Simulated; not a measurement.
# CH₆OSSi₂: single points with varied inputs, part 2 of 2

Gaussian basis; the settings change from run to run. Earlier steps stand in the parts before.

### 7 r2SCAN/def2-mTZVP

Options: charge -1, multiplicity 2, restricted open-shell orbitals, a grid of angular degree 47, a point charge of 0.50 e beside it, high accuracy.

File in.yaml:

```yaml
crystal:
  periodic: [false, false, false]
  atoms:
    - {symbol: O, position_ang: [-0.164256, -1.498155, -0.901334]}
    - {symbol: C, position_ang: [0.046433, -0.544104, -0.182339]}
    - {symbol: Si, position_ang: [1.318087, -0.739238, 1.269544]}
    - {symbol: Si, position_ang: [-0.876151, 1.133500, -0.517995]}
    - {symbol: S, position_ang: [-2.052892, 0.780046, -2.240119]}
    - {symbol: H, position_ang: [1.261489, 0.461229, 2.144049]}
    - {symbol: H, position_ang: [2.668144, -0.859484, 0.664118]}
    - {symbol: H, position_ang: [0.974490, -1.962369, 2.034358]}
    - {symbol: H, position_ang: [-1.668053, 1.469926, 0.695457]}
    - {symbol: H, position_ang: [0.148846, 2.196461, -0.698104]}
    - {symbol: H, position_ang: [-1.590738, -0.494813, -2.247033]}
basis:
  gaussian: {orbitals: def2-mTZVP, final_grid: {core_spheres: 20, valence_spheres: 16, degree: 47}, point_charges: [{charge: 0.50, position_ang: [7.041, 0.072, -0.995]}]}
total_charge: -1
magnetization: {spin_polarized: false, initial_magnetization: 1}
hamiltonian: {xc: {name: r2SCAN}}
accuracy: high
output: {forces: true}
```

On the command line:

```bash
$ dft run in.yaml --threads 4 --pin off --events-out ev --progress --plain --max-ram 10444MiB
```

Output, shortened:

```text
Functional definition: r2SCAN
  name "r2SCAN"
  cite "Furness, Kaplan, Ning, Perdew & Sun, J. Phys. Chem. Lett. 11, 8208 (2020) doi:10.1021/acs.jpclett.0c02405"
  cite "Furness, Kaplan, Ning, Perdew & Sun, J. Phys. Chem. Lett. 11, 9248 (2020) doi:10.1021/acs.jpclett.0c03077"
  parent r2scan
[...]
2591 factors; integrals over basis functions are off by at most 2.5e-8 eV
[...]
mean field -29770.96194343 eV, -1094.0626719382 hartree, gradient 3.7e-8 eV, S^2 0.750000; 2 other end points of the search recorded, 0 dependent functions left out
[...]
reference -29770.96194725 eV, -1094.0626720787 hartree; 33, 32 occupied and 94, 95 virtual orbitals, 2591 factors
Total energy: -29770.96194725 eV, -1094.0626720787 hartree
Atom 0 at    -0.164256    -1.498155    -0.901334 Å, force    -0.891902    -4.267861    -3.355468 eV/Å
Atom 1 at     0.046433    -0.544104    -0.182339 Å, force     0.871197     4.271696     3.378595 eV/Å
Atom 2 at     1.318087    -0.739238     1.269544 Å, force    -1.847236     0.671099    -1.642261 eV/Å
Atom 3 at    -0.876151     1.133500    -0.517995 Å, force     1.265507    -1.318041     1.062902 eV/Å
Atom 4 at    -2.052892     0.780046    -2.240119 Å, force    -0.499076     0.537981    -0.422192 eV/Å
Atom 5 at     1.261489     0.461229     2.144049 Å, force     0.277563     0.141065     0.311859 eV/Å
Atom 6 at     2.668144    -0.859484     0.664118 Å, force     0.766416    -0.272356     0.281954 eV/Å
Atom 7 at     0.974490    -1.962369     2.034358 Å, force     0.364712    -0.336594     0.338042 eV/Å
Atom 8 at    -1.668053     1.469926     0.695457 Å, force    -0.339919     0.558427    -0.002003 eV/Å
Atom 9 at     0.148846     2.196461    -0.698104 Å, force    -0.174129     0.630815    -0.132172 eV/Å
Atom 10 at    -1.590738    -0.494813    -2.247033 Å, force     0.345544    -0.600377     0.156994 eV/Å
Dipole moment:    -0.256353     0.350818     0.013065 e Å
```

It took 12 s on 4 threads of Intel Xeon Platinum 8488C, shared host; peak memory 0.56 GiB.

Largest force 5.516 eV/Å.

### 8 r2SCAN50/cc-pVTZ

Options: multiplicity 3, atoms shaken by 0.03 Å.

File in.yaml:

```yaml
crystal:
  periodic: [false, false, false]
  atoms:
    - {symbol: O, position_ang: [-0.205279, -1.492045, -0.955619]}
    - {symbol: C, position_ang: [0.047855, -0.549507, -0.167041]}
    - {symbol: Si, position_ang: [1.339417, -0.778642, 1.278342]}
    - {symbol: Si, position_ang: [-0.895273, 1.165962, -0.514736]}
    - {symbol: S, position_ang: [-2.062820, 0.831726, -2.187414]}
    - {symbol: H, position_ang: [1.208718, 0.454456, 2.172265]}
    - {symbol: H, position_ang: [2.695818, -0.861836, 0.628745]}
    - {symbol: H, position_ang: [0.992105, -1.940809, 2.046696]}
    - {symbol: H, position_ang: [-1.709064, 1.456199, 0.770549]}
    - {symbol: H, position_ang: [0.131558, 2.213587, -0.720545]}
    - {symbol: H, position_ang: [-1.576938, -0.513888, -2.269101]}
basis:
  gaussian: {orbitals: cc-pVTZ}
magnetization: {spin_polarized: true, initial_magnetization: 2}
hamiltonian: {xc: {name: r2SCAN50}}
```

Same command.

Output, shortened:

```text
Functional definition: r2SCAN50
  name "r2SCAN50"
  cite "Bursch, Neugebauer, Ehlert & Grimme, J. Chem. Phys. 156, 134105 (2022) doi:10.1063/5.0086040"
  cite "Furness, Kaplan, Ning, Perdew & Sun, J. Phys. Chem. Lett. 11, 8208 (2020) doi:10.1021/acs.jpclett.0c02405"
  cite "Furness, Kaplan, Ning, Perdew & Sun, J. Phys. Chem. Lett. 11, 9248 (2020) doi:10.1021/acs.jpclett.0c03077"
  parent r2scan
[...]
1696 factors; their error is unknown
[...]
mean field -29767.08676943 eV, -1093.9202619203 hartree, gradient 6.8e-5 eV, S^2 2.019578; 0 other end points of the search recorded, 0 dependent functions left out
reference -29767.08677862 eV, -1093.9202622583 hartree; 33, 31 occupied and 213, 215 virtual orbitals, 1696 factors
Total energy: -29767.08677862 eV, -1093.9202622583 hartree
```

It took 11 s on 4 threads of Intel Xeon Platinum 8488C, shared host; peak memory 1.1 GiB.

⟨S²⟩ 2.020.

### 9 RPA/def2-TZVPP

Set apart from the defaults: charge +1, multiplicity 2, a point charge of 0.50 e beside it, relativity set to scalar.

File in.yaml:

```yaml
crystal:
  periodic: [false, false, false]
  atoms:
    - {symbol: O, position_ang: [-0.164256, -1.498155, -0.901334]}
    - {symbol: C, position_ang: [0.046433, -0.544104, -0.182339]}
    - {symbol: Si, position_ang: [1.318087, -0.739238, 1.269544]}
    - {symbol: Si, position_ang: [-0.876151, 1.133500, -0.517995]}
    - {symbol: S, position_ang: [-2.052892, 0.780046, -2.240119]}
    - {symbol: H, position_ang: [1.261489, 0.461229, 2.144049]}
    - {symbol: H, position_ang: [2.668144, -0.859484, 0.664118]}
    - {symbol: H, position_ang: [0.974490, -1.962369, 2.034358]}
    - {symbol: H, position_ang: [-1.668053, 1.469926, 0.695457]}
    - {symbol: H, position_ang: [0.148846, 2.196461, -0.698104]}
    - {symbol: H, position_ang: [-1.590738, -0.494813, -2.247033]}
basis:
  gaussian: {orbitals: def2-TZVPP, point_charges: [{charge: 0.50, position_ang: [5.542, 0.139, 0.795]}]}
total_charge: 1
magnetization: {spin_polarized: true, initial_magnetization: 1}
hamiltonian: {xc: {name: HF}, pseudopotentials: {relativity: scalar}}
correlation: {method: rpa}
```

The command is unchanged.

Output, shortened:

```text
Functional definition: HF
  name "HF"
  cite "Fock, Z. Phys. 61, 126 (1930) doi:10.1007/BF01340294"
  parent pbe
[...]
1581 factors; integrals over basis functions are off by at most 8.8e-4 eV
[...]
mean field -29754.88958717 eV, -1093.4720237400 hartree, gradient 7.0e-6 eV, S^2 0.791740; 12 other end points of the search recorded, 0 dependent functions left out
17 core orbitals not correlated: weight in the atoms' cores, before any rotation towards them, 1.000 or more for the frozen orbitals, at most 0.000 for the correlated occupied ones
reference -29754.88958717 eV, -1093.4720237400 hartree; 15, 14 occupied and 240, 241 virtual orbitals, 1581 factors
Total energy: -29780.64387411 eV, -1094.4184763280 hartree
Relativity: scalar
```

Run time: 39 s. Hardware: 4 threads of Intel Xeon Platinum 8488C, shared host; peak memory 0.92 GiB.

⟨S²⟩ 0.792.

### 10 LC-wPBE/cc-pVTZ

Set apart from the defaults: the search for lower states set to off.

in.yaml: that of step 9 with these lines changed.

```diff
@@ -15,6 +15,5 @@
 basis:
-  gaussian: {orbitals: def2-TZVPP, point_charges: [{charge: 0.50, position_ang: [5.542, 0.139, 0.795]}]}
-total_charge: 1
-magnetization: {spin_polarized: true, initial_magnetization: 1}
-hamiltonian: {xc: {name: HF}, pseudopotentials: {relativity: scalar}}
-correlation: {method: rpa}
+  gaussian: {orbitals: cc-pVTZ}
+hamiltonian: {xc: {name: LC-wPBE}}
+scf: {lower_state_search: off}
+output: {forces: true}
```

Launched as before.

Output, shortened:

```text
Functional definition: LC-wPBE
  name "LC-wPBE"
  cite "Vydrov & Scuseria, J. Chem. Phys. 125, 234109 (2006) doi:10.1063/1.2409292"
  cite "Heyd & Scuseria, J. Chem. Phys. 120, 7274 (2004) doi:10.1063/1.1668634"
  cite "Ernzerhof & Perdew, J. Chem. Phys. 109, 3313 (1998) doi:10.1063/1.476928"
  cite "Perdew, Burke & Ernzerhof, Phys. Rev. Lett. 77, 3865 (1996) doi:10.1103/PhysRevLett.77.3865"
  parent pbe
[...]
1509 factors; their error is unknown
487 factors; integrals over basis functions are off by at most 3.0e-5 eV
[...]
mean field -29764.18948887 eV, -1093.8137888236 hartree, gradient 7.7e-6 eV, S^2 0.000000; 0 other end points of the search recorded, 0 dependent functions left out
[...]
reference -29764.18948888 eV, -1093.8137888239 hartree; 32, 32 occupied and 214, 214 virtual orbitals, 1509 factors
Total energy: -29764.18948888 eV, -1093.8137888239 hartree
[...]
Atom 2 at     1.318087    -0.739238     1.269544 Å, force    -0.010520    -0.059309    -0.069419 eV/Å
Atom 3 at    -0.876151     1.133500    -0.517995 Å, force     0.021919    -0.048017     0.007821 eV/Å
Atom 4 at    -2.052892     0.780046    -2.240119 Å, force     0.105027    -0.127270     0.077655 eV/Å
Atom 5 at     1.261489     0.461229     2.144049 Å, force    -0.004368    -0.028853    -0.022633 eV/Å
Atom 6 at     2.668144    -0.859484     0.664118 Å, force    -0.046247     0.006174     0.025578 eV/Å
Atom 7 at     0.974490    -1.962369     2.034358 Å, force     0.008100     0.045920    -0.024325 eV/Å
Atom 8 at    -1.668053     1.469926     0.695457 Å, force     0.009763    -0.016311    -0.059143 eV/Å
Atom 9 at     0.148846     2.196461    -0.698104 Å, force    -0.044131    -0.039296    -0.015895 eV/Å
Atom 10 at    -1.590738    -0.494813    -2.247033 Å, force    -0.068617     0.143137    -0.020582 eV/Å
Dipole moment:     0.256687     0.134605     0.397984 e Å
Checks for a lower state left out: stability, starts, cluster_reference, orbital_swaps, neighbouring_geometries, increment
```

Wall time 2.9 s (4 threads of Intel Xeon Platinum 8488C, shared host); peak memory 0.5 GiB.

Largest force 0.193 eV/Å, dipole 2.36 D.

### 11 The runs in one table

| level | charge | multiplicity | geometry | functions | energy (eV) | time |
| --- | --- | --- | --- | --- | --- | --- |
| PBE-QIDH/cc-pVTZ | 0 | 1 | relaxed | 246 | -29752.980 | 4 s |
| B2PLYP/ANO-RCC-VTZP | 0 | 3 | relaxed, point charge | 246 | -29825.017 | 5 min |
| PBE/aug-pcseg-2 | 0 | 1 | relaxed, point charge | 380 | -29758.785 | 5.5 s |
| r2SCAN50/def2-TZVP | 0 | 1 | relaxed | 209 | -29768.973 | 5.5 s |
| rPW86-PBE/6-31++G** | 0 | 1 | shaken | 143 | -29799.833 | 3.6 s |
| r2SCAN/def2-mTZVP | -1 | 2 | relaxed, point charge | 127 | -29770.962 | 12 s |
| r2SCAN50/cc-pVTZ | 0 | 3 | shaken | 246 | -29767.087 | 11 s |
| RPA/def2-TZVPP | 1 | 2 | relaxed, point charge | 272 | -29780.644 | 39 s |
| LC-wPBE/cc-pVTZ | 0 | 1 | relaxed | 246 | -29764.189 | 2.9 s |

### 12 What came out

This closing draws on all 2 parts.

| quantity | value |
| --- | --- |
| runs | 9 |
| quickest | LC-wPBE/cc-pVTZ, 2.9 s |
| slowest | B2PLYP/ANO-RCC-VTZP, 5 min |
| spread of total energies, same state and geometry | 16.0 eV |
| dipole, same state and geometry | 2.36 to 2.37 D |

B2PLYP/ANO-RCC-VTZP took 102 times as long as LC-wPBE/cc-pVTZ. The jobs differ in tasks and options as well as level. Total energies at one charge and spin differ by 16 eV between levels, so only differences within one level mean anything. At the PBE0-D4/def2-TZVP geometry and in the same state, the sound runs without point charges leave forces up to 1.13 eV/Å (r2SCAN50/def2-TZVP), against 11.0 eV/Å where the atoms were moved.
